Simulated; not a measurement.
# SrMg (R-3m): scan of one input key

Wanted for SrMg (R-3m): a scan of one input key.

Program: the Python package of the program. Level of theory: DFT PBEsol, plane waves, PAW. These are calculated values, not measurements.

## 1. The system

The structure is trigonal, space group R-3m (No. 166). The conventional cell has a = 4.084 Å, b = 4.084 Å, c = 16.567 Å, α = 90.00°, β = 90.00°, γ = 120.00°. Sr (site symmetry -3m) is surrounded by 6 Mg at 3.63 Å and 6 Sr at 4.08 Å. Mg (site symmetry -3m) is surrounded by 6 Sr at 3.63 Å and 6 Mg at 4.08 Å.

The script holds or builds the structure itself.

## 2. The code

edit_srmg.py reads:

```python
'''Keys set on an Input object, for SrMg.'''

import dft as az
import pandas as pd

XC = 'pbesol'
KGRID = (8, 8, 8)
SMEARING_WIDTH = 0.05

lattice = az.Lattice.of(
    [2.041807, 1.178838, 5.522416],
    [-2.041807, 1.178838, 5.522416],
    [0.0, -2.357676, 5.522416],
)
sites = [
    ('Sr', [0.5, 0.5, 0.5]),
    ('Mg', [0.0, 0.0, 0.0]),
]
xtal = az.Crystal(lattice=lattice)
for symbol, position in sites:
    xtal = xtal.atom(symbol, position)

job = (
    xtal.calculation()
    .functional(XC)
    .pseudopotentials('paw')
    .kpoints(*KGRID)
    .occupations(az.OccupationsMethod.FERMI_DIRAC, width=SMEARING_WIDTH)
    .band_table()
)
typed = job.input()
rows = []
for value in [1, 2, 3]:
    edited = typed.set(az.key.basis.xc_grid, value)
    report = az.Session.from_dict(edited).plan().execute().report
    rows.append((value, report['free_energy_ev'], report['n_iterations'], len(report['eigenvalues_ev'][0]) if 'eigenvalues_ev' in report else 0))
print(pd.DataFrame(rows, columns=['xc grid', 'F eV', 'iterations', 'bands listed']).round(4).to_string(index=False))
```

## 3. The calls as engine input

The package turns the script's settings into the engine's input (first run):

```yaml
crystal:
  lattice:
    - [2.041807, 1.178838, 5.522416]
    - [-2.041807, 1.178838, 5.522416]
    - [0.0, -2.357676, 5.522416]
  atoms:
    - { symbol: Sr, position: [0.5, 0.5, 0.5] }
    - { symbol: Mg, position: [0.0, 0.0, 0.0] }
kpoints:
  mp_grid:
    grid: [8, 8, 8]
hamiltonian:
  xc: pbesol
  pseudopotentials:
    kind: paw
scf:
  occupations:
    method: fermi_dirac
    width: 0.05
output:
  eigenvalues: true
basis:
  xc_grid: 1
```

## 4. The run

On the command line:

```
> python edit_srmg.py
```

Standard output:

```text
DeckWarning: basis.ecutwfc = 420 eV, auto-derived from the records' recommended cutoffs: set by Sr (normal level)
 xc grid       F eV  iterations  bands listed
       1 -5404.0132           6            14
       2 -5404.0132           6            14
       3 -5404.0132           6            14
```

(Warnings from the package without file and line, repeats left out.)

Wall time 11 s (1 thread of Arm Neoverse V1, shared host); peak memory 0.49 GiB.

## 5. What changed from run to run

The engine's inputs for the other runs:

Run 2, against run 1:

```diff
@@ -23 +23 @@
-  xc_grid: 1
+  xc_grid: 2
```

Run 3, against run 1:

```diff
@@ -23 +23 @@
-  xc_grid: 1
+  xc_grid: 3
```

## 6. Run by run

One row for each of the 3 runs:

```csv
run,basis.xc_grid,energy from run 3 (meV/atom),SCF cycles,CPU time (s)
1,1,0.00,6,3.1
2,2,0.00,6,3
3,3,0.00,6,3.1
```

Energies are free energies F = E - TS of the smeared occupations. 

## 7. Outcome

```
                              quantity           value
                         runs compared               3
       last run but one, from the last  +0.00 meV/atom
within 5 meV/atom of the last run from               1
```

**Reading.** From basis.xc_grid 1 on, the energy stays within 1 meV/atom of the last run. The mesh is modest for a metal, so energies can be off by several to tens of meV an atom and pressures by half a GPa or more; differences at equal mesh fare better. The structure comes from a database of computed cells and needn't be a stable or known phase.
